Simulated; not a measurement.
# Nb3As5: one candidate of a structure search

Aim: relax a trial structure of Nb3As5 and see where it ends.

Method: DFT PBE, scalar-relativistic, plane waves, PAW.

### Step 1. The starting structure

Symmetry: Im-3m, No. 229, cubic system. Conventional cell: a = 6.872 Å, b = 6.872 Å, c = 6.872 Å, α = 90.00°, β = 90.00°, γ = 90.00°. Nb (site symmetry 4/mmm) has 8 As at 2.98 Å as nearest neighbours. Around As (site symmetry m-3m) lie 8 As at 2.98 Å. As (site symmetry -3m) is surrounded by 6 Nb at 2.98 Å and 2 As at 2.98 Å.

As a file:

```
CELL_PARAMETERS angstrom
-3.43613 3.43613 3.43613
3.43613 -3.43613 3.43613
3.43613 3.43613 -3.43613
ATOMIC_POSITIONS crystal
Nb 0.00000 0.50000 0.50000
Nb 0.50000 0.50000 0.00000
Nb 0.50000 0.00000 0.50000
As 0.00000 0.00000 0.00000
As 0.00000 0.00000 0.50000
As 0.00000 0.50000 0.00000
As 0.50000 0.00000 0.00000
As 0.50000 0.50000 0.50000
```

The cell is invented: species swapped into a database cell of Fe5Co3 (Im-3m, No. 229), with As on the Fe sites and Nb on the Co sites. The dimensions are guesses.

### Step 2. Probe: one point on a coarse mesh

input.yaml reads:

```yaml
crystal:
  lattice:
    - [-3.4361282, 3.4361282, 3.4361282]
    - [3.4361282, -3.4361282, 3.4361282]
    - [3.4361282, 3.4361282, -3.4361282]
  atoms:
    - { symbol: Nb, position: [0.0, 0.5, 0.5] }
    - { symbol: Nb, position: [0.5, 0.5, 0.0] }
    - { symbol: Nb, position: [0.5, 0.0, 0.5] }
    - { symbol: As, position: [0.0, 0.0, 0.0] }
    - { symbol: As, position: [0.0, 0.0, 0.5] }
    - { symbol: As, position: [0.0, 0.5, 0.0] }
    - { symbol: As, position: [0.5, 0.0, 0.0] }
    - { symbol: As, position: [0.5, 0.5, 0.5] }
basis:
  ecutwfc: 420
kpoints:
  mp_grid: { grid: [4, 4, 4] }
hamiltonian:
  xc: pbe
scf:
  occupations: { method: gaussian, width: 0.1 }
  lower_state_search: "off"
output:
  forces: true
  stress: true
  eigenvalues: true
```

Run with:

```sh
$ dft run input.yaml --threads 1 --pin off --max-ram 2048MiB --backend cpu --events-out ev --progress --plain --runs-dir out
```

Output, cut to the lines that bear on the results:

```text
Warning: RAYON_NUM_THREADS=1 ignored (pool sized by the plan → 1); use --threads N
[...]
Pseudopotentials: kind: paw
Pseudopotential: Nb, paw, valence charge 13, recommended cutoff 420 eV (normal), Nb.paw
Pseudopotential: As, paw, valence charge 15, recommended cutoff 420 eV (normal), As.paw
Functional definition: PBE
[...]
Crystal: 8 atoms, lattice volume = 162.281 Å³
Basis set: ecut = 420 eV, 3103 PW (Γ), exchange–correlation on 80×80×80 points (8 copies of the dense FFT grid, shifted against one another)
Bands: 69, of which v1, the nominal top of the filled ones, is band 57 counted from 1 (56 counted from 0)
Symmetry: 48 space group operations
Space group: Im-3m (ITA 229), of the structure as read, at distance tolerance 5.5e-5 Å
[...]
Entropy (-TS):   -0.022587 eV (-2.823 meV/atom)
Fermi energy:    13.316031 eV
[...]
--- Forces (eV/Å), atoms counted from 1 ---
  atom   1  Nb     0.00000000    -0.00000000    -0.00000000
  atom   2  Nb     0.00000000    -0.00000000     0.00000000
  atom   3  Nb     0.00000000     0.00000000     0.00000000
  atom   4  As    -0.00000000     0.00000000    -0.00000000
  atom   5  As    -0.00000000     0.00000000    -0.00000000
  atom   6  As     0.00000000    -0.00000000     0.00000000
  atom   7  As     0.00000000    -0.00000000    -0.00000000
  atom   8  As     0.00000000     0.00000000     0.00000000
[...]
--- Stress (GPa, compression-positive) ---
      -14.994054       0.000000      -0.000000
        0.000000     -14.994054       0.000000
       -0.000000      -0.000000     -14.994054
  P = ⅓ Tr σ = -14.9941 GPa (-149.941 kbar)
--- Band table (eV; the first three rows and the last of 8) ---
[...]
```

It took 8.1 s on 1 thread of Arm Neoverse V1, shared host; peak memory 0.43 GiB.

Read-out: pressure -15.0 GPa, largest force 0.00 eV/Å, gap on this mesh none (metal). A cheap, loose relaxation comes first.

### Step 3. Rough relaxation on the coarse mesh

input.yaml, as its differences from that of step 2:

```diff
@@ -27 +27,6 @@
   eigenvalues: true
+relax:
+  adjacent_minimum: "off"
+  f_tol: 0.04
+  max_steps: 70
+  cell: { stress_tol: 0.4 }
```

Run with:

```sh
$ dft run input.yaml --threads 1 --pin off --max-ram 2048MiB --backend cpu --events-out ev --progress --plain --runs-dir out
```

Output:

```text
Warning: RAYON_NUM_THREADS=1 ignored (pool sized by the plan → 1); use --threads N
Engine: dft, aarch64-unknown-linux-gnu
[... 4 set-up lines as earlier in the session ...]
  parameter kappa = 0.804
  parameter beta = 0.06672455060314922
  exchange = pbe_x(kappa = kappa, mu = beta*pi^2/3)
  correlation = pbe_c(beta = beta)
Crystal: 8 atoms, lattice volume = 162.281 Å³
Basis set: ecut = 420 eV, 3103 PW (Γ), exchange–correlation on 80×80×80 points (8 copies of the dense FFT grid, shifted against one another)
Bands: 69, of which v1, the nominal top of the filled ones, is band 57 counted from 1 (56 counted from 0)
[... 2 set-up lines as earlier in the session ...]
k-points: 8 of 64
Non-local potential: Nb, projectors of the file, l = 0: 3, l = 1: 2, l = 2: 2, l = 3: 1
Non-local potential: As, projectors of the file, l = 0: 2, l = 1: 2, l = 2: 3, l = 3: 1
PAW form: soft (Blöchl's): semilocal exchange-correlation on the pseudo side does not see the compensation charge
PAW one-centre angular grid: Nb, 590 points (default); XC on 64 Gauss nodes
PAW one-centre angular grid: As, 590 points (default); XC on 64 Gauss nodes
Initial density: superposition of atomic densities (neutral atoms: chi_scale 0, normalization atom), corrected by the library's trained network
Initial wavefunctions: pseudopotential atomic-orbital guess
Functional: x = pbe(κ = 0.804, μ = 0.2195149727645171), c = pbe(β = 0.06672455060314922)
SCF iter   1: F=—  HF=-37936.382343 eV  |F-HF|=—  |Δ(HF+E_count)|=         —  Δρ=4.04e-3  dr2=6.48e-2  ethr=1.77e-3  ⟨swp⟩=5.5  Hψ=1945  notcnv=0  defer=2
preconditioner: auto → Resta (q_TF=auto, 2.572 Å⁻¹)  ε∞=10.0  [insulator: Δε(μ)=0.109 eV  Ē_g=6.140 eV  σ=0.100 eV  W_gap=0.55  n_scr=42 (ndim 8)  ℏωp=18.4 eV  f_vac=0.000  D(μ)=4.11/eV (n_scr^D=18)  ε∞_Penn≈10.0]
SCF iter   2: F=—  HF=-37936.376853 eV  |F-HF|=—  |Δ(HF+E_count)|=   5.49e-3  Δρ=2.28e-3  dr2=2.11e-2  ethr=5.68e-5  ⟨swp⟩=1.1  Hψ=643  notcnv=0  defer=3
SCF iter   3: F=—  HF=-37936.374441 eV  |F-HF|=—  |Δ(HF+E_count)|=   2.41e-3  Δρ=3.11e-4  dr2=3.26e-4  ethr=1.85e-5  ⟨swp⟩=2.0  Hψ=647  notcnv=0  defer=3
SCF iter   4: F=—  HF=-37936.374340 eV  |F-HF|=—  |Δ(HF+E_count)|=   1.01e-4  Δρ=1.14e-4  dr2=2.88e-5  ethr=2.86e-7  ⟨swp⟩=2.0  Hψ=968  notcnv=0  defer=3
SCF iter   5: F=—  HF=-37936.374307 eV  |F-HF|=—  |Δ(HF+E_count)|=   3.36e-5  Δρ=6.19e-5  dr2=3.69e-6  ethr=2.52e-8  ⟨swp⟩=2.0  Hψ=964  notcnv=0  defer=3
SCF iter   6: F=—  HF=-37936.374308 eV  |F-HF|=—  |Δ(HF+E_count)|=   1.32e-6  Δρ=9.76e-6  dr2=8.56e-8  ethr=8.77e-11  ⟨swp⟩=7.2  Hψ=2531  notcnv=0
SCF iter   7: F=-37936.374308 eV  HF=-37936.374308 eV  |F-HF|=4.41e-9  |Δ(HF+E_count)|=   1.24e-8  Δρ=1.89e-6  dr2=5.52e-9  ethr=7.51e-11  ⟨swp⟩=4.0  Hψ=1740  notcnv=0
SCF 1 converged in 7 iterations: F = -37936.374308 eV  dr2 = 5.52e-9
relax step   1: F+E_penalty+E_count = -37936.37430816 eV  Δ(F+E_penalty+E_count) = +0.000e0 eV  max|allowed force component| = 2.842e-29 eV/Å  Δτ_max = 0.0000 Å  P = -14.994 GPa  Ω = 162.281 Å³  (7 SCF iters, dr2 threshold 1.00e-7 eV, accepted)
Crystal: 8 atoms, lattice volume = 139.686 Å³
Basis set: ecut = 420 eV, 2731 PW (Γ), exchange–correlation on 80×80×80 points (8 copies of the dense FFT grid, shifted against one another)
Initial density: handed on by an earlier stage of this run
Initial wavefunctions: those handed on with the density
iter 1 solved again at ethr=1.92e-4 eV; its pass at ethr=3.10e-3 eV (dr2=2.19e-1 eV) is discarded
SCF iter   1: F=—  HF=-37937.692682 eV  |F-HF|=—  |Δ(HF+E_count)|=         —  Δρ=7.16e-3  dr2=2.18e-1  ethr=1.92e-4  ⟨swp⟩=1.1  Hψ=2432  notcnv=0
preconditioner: auto → Resta (q_TF=auto, 2.637 Å⁻¹)  ε∞=9.2  [insulator: Δε(μ)=0.138 eV  Ē_g=6.939 eV  σ=0.100 eV  W_gap=0.63  n_scr=42 (ndim 8)  ℏωp=19.9 eV  f_vac=0.000  D(μ)=3.00/eV (n_scr^D=18)  ε∞_Penn≈9.2]
SCF iter   2: F=—  HF=-37937.664997 eV  |F-HF|=—  |Δ(HF+E_count)|=   2.77e-2  Δρ=4.01e-3  dr2=7.37e-2  ethr=1.91e-4  ⟨swp⟩=1.0  Hψ=552  notcnv=0
SCF iter   3: F=—  HF=-37937.648953 eV  |F-HF|=—  |Δ(HF+E_count)|=   1.60e-2  Δρ=6.15e-4  dr2=1.07e-3  ethr=6.47e-5  ⟨swp⟩=2.0  Hψ=689  notcnv=0
SCF iter   4: F=—  HF=-37937.648723 eV  |F-HF|=—  |Δ(HF+E_count)|=   2.30e-4  Δρ=1.56e-4  dr2=3.32e-5  ethr=9.42e-7  ⟨swp⟩=2.0  Hψ=1024  notcnv=0
SCF iter   5: F=—  HF=-37937.648648 eV  |F-HF|=—  |Δ(HF+E_count)|=   7.55e-5  Δρ=7.29e-5  dr2=5.35e-6  ethr=2.91e-8  ⟨swp⟩=2.0  Hψ=983  notcnv=0
SCF iter   6: F=-37937.648648 eV  HF=-37937.648648 eV  |F-HF|=7.19e-9  |Δ(HF+E_count)|=   1.97e-7  Δρ=1.33e-5  dr2=1.68e-7  ethr=7.02e-10  ⟨swp⟩=4.5  Hψ=2348  notcnv=0
SCF 2 converged in 6 iterations: F = -37937.648648 eV  dr2 = 1.68e-7
relax step   2: F+E_penalty+E_count = -37937.64864791 eV  Δ(F+E_penalty+E_count) = -1.274e0 eV  max|allowed force component| = 1.903e-28 eV/Å  Δτ_max = 0.0000 Å  P = -0.953 GPa  Ω = 139.686 Å³  energy of the carried Pulay correction = +3.232e-3 eV  (6 SCF iters, dr2 threshold 8.00e-7 eV, accepted)
Crystal: 8 atoms, lattice volume = 138.380 Å³
iter 1 solved again at ethr=9.03e-7 eV; its pass at ethr=3.10e-3 eV (dr2=1.03e-3 eV) is discarded
SCF iter   1: F=—  HF=-37937.651707 eV  |F-HF|=—  |Δ(HF+E_count)|=         —  Δρ=5.06e-4  dr2=1.09e-3  ethr=9.03e-7  ⟨swp⟩=2.0  Hψ=2268  notcnv=0
preconditioner: auto → Resta (q_TF=auto, 2.642 Å⁻¹)  ε∞=9.1  [insulator: Δε(μ)=0.139 eV  Ē_g=7.024 eV  σ=0.100 eV  W_gap=0.62  n_scr=42 (ndim 8)  ℏωp=20.0 eV  f_vac=0.000  D(μ)=3.32/eV (n_scr^D=18)  ε∞_Penn≈9.1]
SCF iter   2: F=—  HF=-37937.651569 eV  |F-HF|=—  |Δ(HF+E_count)|=   1.38e-4  Δρ=2.76e-4  dr2=3.53e-4  ethr=9.03e-7  ⟨swp⟩=1.1  Hψ=554  notcnv=0
SCF iter   3: F=—  HF=-37937.651493 eV  |F-HF|=—  |Δ(HF+E_count)|=   7.62e-5  Δρ=4.31e-5  dr2=5.98e-6  ethr=3.10e-7  ⟨swp⟩=2.0  Hψ=669  notcnv=0
iter 4 did not close the SCF: its close was put off for the readings that it lacked (scf_convergence_deferred on its scf_iter line)
SCF iter   4: F=-37937.651491 eV  HF=-37937.651491 eV  |F-HF|=6.16e-7  |Δ(HF+E_count)|=   1.40e-6  Δρ=9.13e-6  dr2=1.02e-7  ethr=5.24e-9  ⟨swp⟩=2.0  Hψ=991  notcnv=0
iter 5 did not close the SCF: its close was put off for the readings that it lacked (scf_convergence_deferred on its scf_iter line)
SCF iter   5: F=-37937.651491 eV  HF=-37937.651491 eV  |F-HF|=1.07e-8  |Δ(HF+E_count)|=   3.02e-7  Δρ=4.77e-6  dr2=2.62e-8  ethr=8.97e-11  ⟨swp⟩=2.0  Hψ=991  notcnv=0
SCF iter   6: F=-37937.651491 eV  HF=-37937.651491 eV  |F-HF|=2.91e-11  |Δ(HF+E_count)|=   1.64e-9  Δρ=9.83e-7  dr2=8.77e-10  ethr=2.30e-11  ⟨swp⟩=1.9  Hψ=1632  notcnv=0
SCF 3 converged in 6 iterations: F = -37937.651491 eV  dr2 = 8.77e-10
relax step   3: F+E_penalty+E_count = -37937.65149102 eV  Δ(F+E_penalty+E_count) = -2.843e-3 eV  max|allowed force component| = 3.104e-29 eV/Å  Δτ_max = 0.0000 Å  P = +0.315 GPa  Ω = 138.380 Å³  energy of the carried Pulay correction = +3.434e-3 eV  (6 SCF iters, dr2 threshold 8.00e-7 eV, accepted)
Initial wavefunctions: pseudopotential atomic-orbital guess (no wavefunctions were taken with the density)
iter 1 solved again at ethr=1.01e-8 eV; its pass at ethr=3.10e-3 eV (dr2=1.15e-5 eV) is discarded
SCF iter   1: F=—  HF=-37937.648481 eV  |F-HF|=—  |Δ(HF+E_count)|=         —  Δρ=1.44e-4  dr2=4.27e-6  ethr=1.01e-8  ⟨swp⟩=3.5  Hψ=3503  notcnv=0
preconditioner: auto → Resta (q_TF=auto, 2.642 Å⁻¹)  ε∞=9.1  [insulator: Δε(μ)=0.139 eV  Ē_g=7.027 eV  σ=0.100 eV  W_gap=0.62  n_scr=42 (ndim 8)  ℏωp=20.0 eV  f_vac=0.000  D(μ)=3.38/eV (n_scr^D=18)  ε∞_Penn≈9.1]
SCF iter   2: F=—  HF=-37937.648480 eV  |F-HF|=—  |Δ(HF+E_count)|=   4.52e-7  Δρ=8.24e-5  dr2=2.12e-6  ethr=3.74e-9  ⟨swp⟩=2.0  Hψ=962  notcnv=0
SCF iter   3: F=—  HF=-37937.648481 eV  |F-HF|=—  |Δ(HF+E_count)|=   1.15e-6  Δρ=3.04e-5  dr2=3.26e-7  ethr=1.86e-9  ⟨swp⟩=2.1  Hψ=1016  notcnv=0
SCF iter   4: F=—  HF=-37937.648481 eV  |F-HF|=—  |Δ(HF+E_count)|=   5.45e-8  Δρ=3.68e-6  dr2=1.03e-8  ethr=2.86e-10  ⟨swp⟩=3.0  Hψ=1030  notcnv=0
iter 5 did not close the SCF: its close was put off for the readings that it lacked (scf_convergence_deferred on its scf_iter line)
SCF iter   5: F=-37937.648481 eV  HF=-37937.648481 eV  |F-HF|=1.60e-10  |Δ(HF+E_count)|=   2.07e-9  Δρ=4.39e-7  dr2=1.80e-10  ethr=9.01e-12  ⟨swp⟩=2.0  Hψ=991  notcnv=0
SCF iter   6: F=-37937.648481 eV  HF=-37937.648481 eV  |F-HF|=8.73e-11  |Δ(HF+E_count)|=  1.46e-11  Δρ=1.12e-7  dr2=2.38e-11  ethr=1.00e-12  ⟨swp⟩=2.5  Hψ=1923  notcnv=0
SCF 4 converged in 6 iterations: F = -37937.648481 eV  dr2 = 2.38e-11
relax step   4: F+E_penalty+E_count = -37937.64848126 eV  Δ(F+E_penalty+E_count) = +3.010e-3 eV  max|allowed force component| = 2.660e-29 eV/Å  Δτ_max = 0.0000 Å  P = +0.310 GPa  Ω = 138.380 Å³  stress off target by 3.10e-1 GPa  SCF on the basis re-selected at this cell (its energy is not comparable with the rows above)  (6 SCF iters)
basis re-selected at this cell: Δ(F+E_penalty+E_count) = +3.010e-3 eV, ΔP = -0.005 GPa vs the last step (what re-selecting the basis moved, of the pressure what is left beyond the Pulay correction that the steps carried, after the strain that the cell walked since its last selection, with what the two solves' SCF thresholds leave and, on support functions, any second-order correction that the steps lacked; it is no measure of the basis error at this ecutwfc). This SCF's stress stands 3.10e-1 GPa from its target on what of the cell is left free (relax.cell.stress_tol is 4.00e-1 GPa) and its largest allowed force component is 2.66e-29 eV/Å (relax.f_tol is 4.00e-2 eV/Å): within both
SCF converged after 6 iterations
Free energy (F): -37937.648481 eV
Harris-Foulkes:  -37937.648481 eV  (|F-HF|=8.73e-11)
Internal energy: -37937.631580 eV  (E = F + TS)
E sigma→0 (E₀):  -37937.640030 eV
Entropy (-TS):   -0.016902 eV (-2.113 meV/atom)
Fermi energy:    16.271687 eV
--- Per-component energies (eV) ---
  E_band       = -1048.255317
  E_kinetic    = 1699.524497
  E_local      = -8907.288515  (includes V_loc(G=0)·N_el)
  E_nonlocal   = -2990.794849
  E_hartree    = 4675.196507
  E_xc         = -925.348175
  E_vxc        = -1039.004913  (∫ρ·V_xc dr)
  E_paw        = -18395.742064  (= ΣΔE_a)
  E_vpaw       = 838.915286  (= ΣTr[D̂ρ^β])
  E_aug_tail   = 0.000059  (compensation charges beyond the density's cutoff)
  E_ewald      = -13093.179039
  E_smearing   = -0.016902  (= −TS)
  E_closure    = -0.000000  (closes the sum)
  Σ components = -37937.648481   (vs F -37937.648481, Δ=0.00e0)
--- Forces (eV/Å), atoms counted from 1 ---
  atom   1  Nb     0.00000000    -0.00000000     0.00000000
  atom   2  Nb     0.00000000     0.00000000     0.00000000
  atom   3  Nb     0.00000000     0.00000000     0.00000000
  atom   4  As    -0.00000000     0.00000000    -0.00000000
  atom   5  As    -0.00000000     0.00000000    -0.00000000
  atom   6  As     0.00000000    -0.00000000     0.00000000
  atom   7  As     0.00000000    -0.00000000    -0.00000000
  atom   8  As    -0.00000000     0.00000000     0.00000000
  max |Σ_I F_I| component: 7.33e-29 eV/Å
--- Stress (GPa, compression-positive) ---
        0.310479       0.000000       0.000000
        0.000000       0.310479      -0.000000
        0.000000      -0.000000       0.310479
  P = ⅓ Tr σ = 0.3105 GPa (3.105 kbar)
--- Band table (eV; the first three rows and the last of 8) ---
  k-point 0: bands = ["-39.1349", "-39.1006", "-39.1006", "-20.1597", "-20.1597", "-20.1597", "-20.1545", "-20.1545", "-19.6172", "-19.6078", "-19.6078", "-19.6078", "-19.5950", "-19.5950", "-19.5879", "-19.5879", "-19.5879", "-19.5805", "-19.5805", "-19.5805", "-19.5230", "-19.5230", "-19.5159", "-19.5159", "-19.5159", "-19.5113", "-19.5113", "-19.5113", "-15.3254", "-15.3254", "-15.3254", "-15.2528", "-15.2528", "-15.2528", "-15.0345", "-15.0345", "-15.0345", "1.6809", "5.2510", "5.2510", "5.2510", "6.7554", "10.0045", "10.0045", "10.0045", "11.9081", "11.9081", "11.9081", "13.6727", "13.6727", "15.4157", "15.4157", "15.7380", "15.8089", "15.8089", "15.8089", "16.1519", "16.1519", "16.1519", "16.9446", "16.9446", "16.9446", "17.8387", "17.8387", "17.8387", "18.1477", "18.1477", "18.3800", "19.3201"]
  k-point 1: bands = ["-39.1304", "-39.1049", "-39.1007", "-20.1597", "-20.1591", "-20.1585", "-20.1545", "-20.1544", "-19.6164", "-19.6098", "-19.6092", "-19.6081", "-19.5944", "-19.5934", "-19.5894", "-19.5874", "-19.5871", "-19.5833", "-19.5818", "-19.5813", "-19.5228", "-19.5225", "-19.5176", "-19.5160", "-19.5156", "-19.5139", "-19.5124", "-19.5121", "-15.3250", "-15.2849", "-15.2824", "-15.2551", "-15.2508", "-15.2472", "-15.0778", "-15.0747", "-15.0335", "2.0706", "4.7610", "5.1568", "5.3619", "6.4450", "9.7357", "10.7330", "11.2629", "11.3520", "11.6924", "11.8527", "13.2028", "13.2990", "14.6204", "14.6732", "15.4298", "15.4396", "15.4486", "15.7438", "16.3064", "16.5123", "16.6424", "16.7319", "16.9809", "17.1418", "17.2551", "17.3788", "18.3470", "19.0743", "19.1038", "19.2751", "19.9425"]
  k-point 2: bands = ["-39.1232", "-39.1120", "-39.1007", "-20.1596", "-20.1584", "-20.1573", "-20.1545", "-20.1544", "-19.6143", "-19.6132", "-19.6105", "-19.6084", "-19.5924", "-19.5923", "-19.5901", "-19.5878", "-19.5864", "-19.5860", "-19.5835", "-19.5823", "-19.5219", "-19.5209", "-19.5199", "-19.5177", "-19.5159", "-19.5149", "-19.5139", "-19.5132", "-15.3247", "-15.2616", "-15.2488", "-15.2473", "-15.1827", "-15.1822", "-15.1786", "-15.1665", "-15.0324", "2.7850", "3.8111", "5.0725", "5.4795", "6.4850", "9.4573", "11.1811", "11.6355", "11.7017", "11.7963", "12.5224", "12.5861", "12.8432", "13.6370", "14.6152", "14.6319", "14.9581", "15.1546", "15.8735", "16.4378", "16.4731", "16.6475", "16.6988", "16.8988", "16.9280", "17.2015", "17.7337", "18.2607", "18.5992", "19.3111", "19.5827", "21.2068"]
  k-point 7: bands = ["-39.1229", "-39.1229", "-39.0897", "-20.1571", "-20.1571", "-20.1571", "-20.1541", "-20.1541", "-19.6151", "-19.6151", "-19.6151", "-19.6073", "-19.5951", "-19.5951", "-19.5951", "-19.5890", "-19.5890", "-19.5890", "-19.5783", "-19.5783", "-19.5227", "-19.5227", "-19.5227", "-19.5202", "-19.5202", "-19.5202", "-19.5086", "-19.5086", "-15.3395", "-15.3395", "-15.3395", "-15.2307", "-15.2307", "-15.2307", "-15.0285", "-15.0285", "-15.0285", "3.8094", "4.4194", "4.4194", "4.4194", "7.1841", "9.2721", "9.2721", "10.7029", "10.7029", "10.7029", "14.0544", "14.0544", "14.0544", "14.1518", "14.3704", "14.8758", "14.8758", "14.8758", "15.2711", "15.2711", "15.2711", "15.5767", "15.5767", "19.3153", "19.3153", "19.3853", "19.4660", "19.4660", "19.4660", "21.3546", "21.3546", "21.3546"]
--- Relaxed structure (3 steps of the walk, 3 accepted, 1 SCFs on fresh bases) ---
  F+E_penalty+E_count = -37937.64848126 eV   max|allowed force component| = 2.660e-29 eV/Å   (the final SCF, on the basis selected at the relaxed cell)
  cell:  # Å, volume = 138.3798 Å³
    - [-3.2583990303915673, 3.2583990303915673, 3.2583990303915673]
    - [3.2583990303915673, -3.2583990303915673, 3.2583990303915673]
    - [3.2583990303915673, 3.2583990303915673, -3.2583990303915673]
  atoms:
    - { symbol: Nb, position: [-1.2320378852005582e-34, 0.5, 0.5] }
    - { symbol: Nb, position: [0.5, 0.5, 6.579335896141382e-34] }
    - { symbol: Nb, position: [0.5, 1.6254774415942427e-34, 0.5] }
    - { symbol: As, position: [5.626836356782369e-35, 1.2552734803389564e-35, -9.487532122240524e-37] }
    - { symbol: As, position: [0.0, 0.0, 0.5] }
    - { symbol: As, position: [0.0, 0.5, 0.0] }
    - { symbol: As, position: [0.5, 0.0, 0.0] }
    - { symbol: As, position: [0.5, 0.5, 0.5] }
```

Run time: 29 s. Hardware: 1 thread of Arm Neoverse V1, shared host; peak memory 0.44 GiB.

Relaxation path:

| step | energy from step 1 (eV/cell) | largest force component (eV/Å) | pressure (GPa) | volume (Å³) |
| --- | --- | --- | --- | --- |
| 1 | 0.0000 | 0.0000 | -14.99 | 162.28 |
| 2 | -1.2743 | 0.0000 | -0.95 | 139.69 |
| 3 | -1.2772 | 0.0000 | 0.32 | 138.38 |
| 4 | -1.2742 | 0.0000 | 0.31 | 138.38 |

Step 1 is the start. Step 4 repeats the geometry before it on a plane-wave basis chosen anew for that cell, so its energy need not be comparable with the rows above.

Lengths and angles in the start's conventional setting:

|  | before | after | change |
| --- | --- | --- | --- |
| a (Å) | 6.872 | 6.517 | -5.2 % |
| b (Å) | 6.872 | 6.517 | -5.2 % |
| c (Å) | 6.872 | 6.517 | -5.2 % |
| volume (Å³/atom) | 20.29 | 17.30 | -14.7 % |
| shortest distance (Å) | 2.976 | 2.822 | -5.2 % |
| space group (0.01 Å) | Im-3m | Im-3m | same |

Forces and stress were held to the start's 48 operations: a distortion of lower symmetry was not tested.

(Continued in part 2 of 3.)
